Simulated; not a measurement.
# GaP− (quartet): geometry optimisation

Aim: relax a generated start of GaP− (quartet) and see which bonds hold.

The runs use an electronic-structure code, Gaussian basis; UKS PBE0/def2-TZVPD.

### Step 1. Starting geometry

2 atoms, charge -1, spin multiplicity 4.

Atoms are counted from 1 here; the program's logs count them from 0.

Bond lengths: P1–Ga2 2.130 Å.

The start is set by covalent radii. Sticks and bond lists go by distance. No spin-orbit coupling is included. 

### Step 2. Relaxation

Input file in.yaml:

```yaml
crystal:
  periodic: [false, false, false]
  atoms:
    - {symbol: P, position_ang: [0.000000, 0.000000, 0.000000]}
    - {symbol: Ga, position_ang: [0.000000, 0.000000, 2.129700]}
basis:
  gaussian: {orbitals: def2-TZVPD}
total_charge: -1
magnetization: {spin_polarized: true, initial_magnetization: 3}
hamiltonian: {xc: pbe0}
relax: {f_tol: 0.004, max_steps: 80}
```

On the command line:

```sh
dft run in.yaml --threads 1 --pin off --events-out ev --progress --plain --max-ram 2176MiB
```

Standard output:

```text
Functional definition: PBE0
  name "PBE0"
  cite "Adamo & Barone, J. Chem. Phys. 110, 6158 (1999) doi:10.1063/1.478522"
  cite "Perdew, Burke & Ernzerhof, Phys. Rev. Lett. 77, 3865 (1996) doi:10.1103/PhysRevLett.77.3865"
  parent pbe
  parameter a = 0.25
  parameter kappa = 0.804
  parameter beta = 0.06672455060314922
  exchange = (1 - a)*pbe_x(kappa = kappa, mu = beta*pi^2/3) + a*exact_x
  correlation = pbe_c(beta = beta)
716 factors; their error is unknown
mean field evaluation 1: about -61652.7896 eV, gradient 1.8e1 eV
mean field evaluation 2: about -61652.1789 eV, gradient 2.4e1 eV
mean field evaluation 4: about -61654.0184 eV, gradient 1.8e0 eV
mean field evaluation 8: about -61654.0420 eV, gradient 4.8e-2 eV
mean field evaluation 16: about -61654.2410 eV, gradient 4.5e-4 eV
mean field evaluation 32: about -61654.2409 eV, gradient 7.2e-4 eV
mean field evaluation 64: about -61653.8293 eV, gradient 3.2e0 eV
mean field -61654.55000585 eV, -2265.7629217598 hartree, gradient 1.9e-5 eV, S^2 3.758914; 7 other end points of the search recorded, 0 dependent functions left out
the calculation of the forces begins
reference -61654.55003077 eV, -2265.7629226757 hartree; 25, 22 occupied and 72, 75 virtual orbitals, 716 factors
relax step   1: F+E_penalty+E_count = -61654.55000585 eV  Δ(F+E_penalty+E_count) = +0.000e0 eV  max|allowed force component| = 2.556e0 eV/Å  Δτ_max = 0.0000 Å  (214 SCF iters, accepted)
these checks for a lower state are left out or cut short: starts, cluster_reference, orbital_swaps, neighbouring_geometries, increment
716 factors; their error is unknown
mean field -61654.75576177 eV, -2265.7704831508 hartree, gradient 1.8e-5 eV, S^2 3.760042; 0 other end points of the search recorded, 0 dependent functions left out
the calculation of the forces begins
reference -61654.75578678 eV, -2265.7704840699 hartree; 25, 22 occupied and 72, 75 virtual orbitals, 716 factors
relax step   2: F+E_penalty+E_count = -61654.75576177 eV  Δ(F+E_penalty+E_count) = -2.058e-1 eV  max|allowed force component| = 7.645e-1 eV/Å  Δτ_max = 0.0653 Å  (45 SCF iters, accepted)
these checks for a lower state are left out or cut short: starts, cluster_reference, orbital_swaps, neighbouring_geometries, increment
716 factors; their error is unknown
mean field -61654.78597035 eV, -2265.7715932956 hartree, gradient 1.0e-5 eV, S^2 3.760712; 0 other end points of the search recorded, 0 dependent functions left out
the calculation of the forces begins
reference -61654.78599534 eV, -2265.7715942137 hartree; 25, 22 occupied and 72, 75 virtual orbitals, 716 factors
relax step   3: F+E_penalty+E_count = -61654.78597035 eV  Δ(F+E_penalty+E_count) = -3.021e-2 eV  max|allowed force component| = 2.044e-1 eV/Å  Δτ_max = 0.0321 Å  (64 SCF iters, accepted)
these checks for a lower state are left out or cut short: starts, cluster_reference, orbital_swaps, neighbouring_geometries, increment
716 factors; their error is unknown
mean field evaluation 96: about -61654.7889 eV, gradient 7.0e-6 eV
mean field -61654.78891473 eV, -2265.7717014995 hartree, gradient 7.0e-6 eV, S^2 3.761039; 0 other end points of the search recorded, 0 dependent functions left out
the calculation of the forces begins
reference -61654.78893969 eV, -2265.7717024168 hartree; 25, 22 occupied and 72, 75 virtual orbitals, 716 factors
relax step   4: F+E_penalty+E_count = -61654.78891473 eV  Δ(F+E_penalty+E_count) = -2.944e-3 eV  max|allowed force component| = 5.744e-3 eV/Å  Δτ_max = 0.0152 Å  (54 SCF iters, accepted)
these checks for a lower state are left out or cut short: starts, cluster_reference, orbital_swaps, neighbouring_geometries, increment
716 factors; their error is unknown
mean field -61654.78891731 eV, -2265.7717015941 hartree, gradient 4.6e-6 eV, S^2 3.761029; 0 other end points of the search recorded, 0 dependent functions left out
the calculation of the forces begins
reference -61654.78894227 eV, -2265.7717025114 hartree; 25, 22 occupied and 72, 75 virtual orbitals, 716 factors
relax step   5: F+E_penalty+E_count = -61654.78891731 eV  Δ(F+E_penalty+E_count) = -2.574e-6 eV  max|allowed force component| = 3.345e-4 eV/Å  Δτ_max = 0.0005 Å  (45 SCF iters, accepted)
716 factors; their error is unknown
mean field evaluation 128: about -61654.5491 eV, gradient 6.1e-6 eV
mean field evaluation 160: about -61654.5207 eV, gradient 2.1e-5 eV
mean field evaluation 192: about -61654.5272 eV, gradient 4.0e-2 eV
mean field -61654.78891731 eV, -2265.7717015941 hartree, gradient 4.6e-6 eV, S^2 3.761029; 10 other end points of the search recorded, 0 dependent functions left out
the calculation of the forces begins
reference -61654.78894227 eV, -2265.7717025114 hartree; 25, 22 occupied and 72, 75 virtual orbitals, 716 factors
Total energy: -61654.78894227 eV, -2265.7717025114 hartree
Atom 0 at     0.000000    -0.000000    -0.112188 Å, force    -0.000000    -0.000000    -0.000334 eV/Å
Atom 1 at    -0.000000     0.000000     2.241888 Å, force     0.000000    -0.000000     0.000334 eV/Å
Dipole moment:    -0.000000     0.000000     0.293608 e Å
```

It took 31 s on 1 thread of AMD EPYC 9R45, shared host; peak memory 0.34 GiB.

The steps of the relaxation:

```csv
step,energy from step 1 (eV),largest force component (eV/Å)
1,0.0000,2.5558
2,-0.2058,0.7645
3,-0.2360,0.2044
4,-0.2389,0.0057
5,-0.2389,0.0003
```

The bond:

```csv
bond,before (Å),after (Å),change (Å)
P1–Ga2,2.130,2.354,+0.224
```

Mulliken charges at the end point, from the report:

```csv
atom,value (e)
P1,-0.39
Ga2,-0.61
```

At the end: Bond lengths: P1–Ga2 2.354 Å.

### Step 3. What came out

| quantity | value |
| --- | --- |
| steps | 5 |
| energy gained | 0.239 eV |
| shift from the start (rms) | 0.112 Å |
| total energy | -61654.7889 eV |
| ⟨S²⟩ | 3.761 |

What this shows: The bonds of the start are those of the end. P1–Ga2 went from 2.130 to 2.354 Å. 
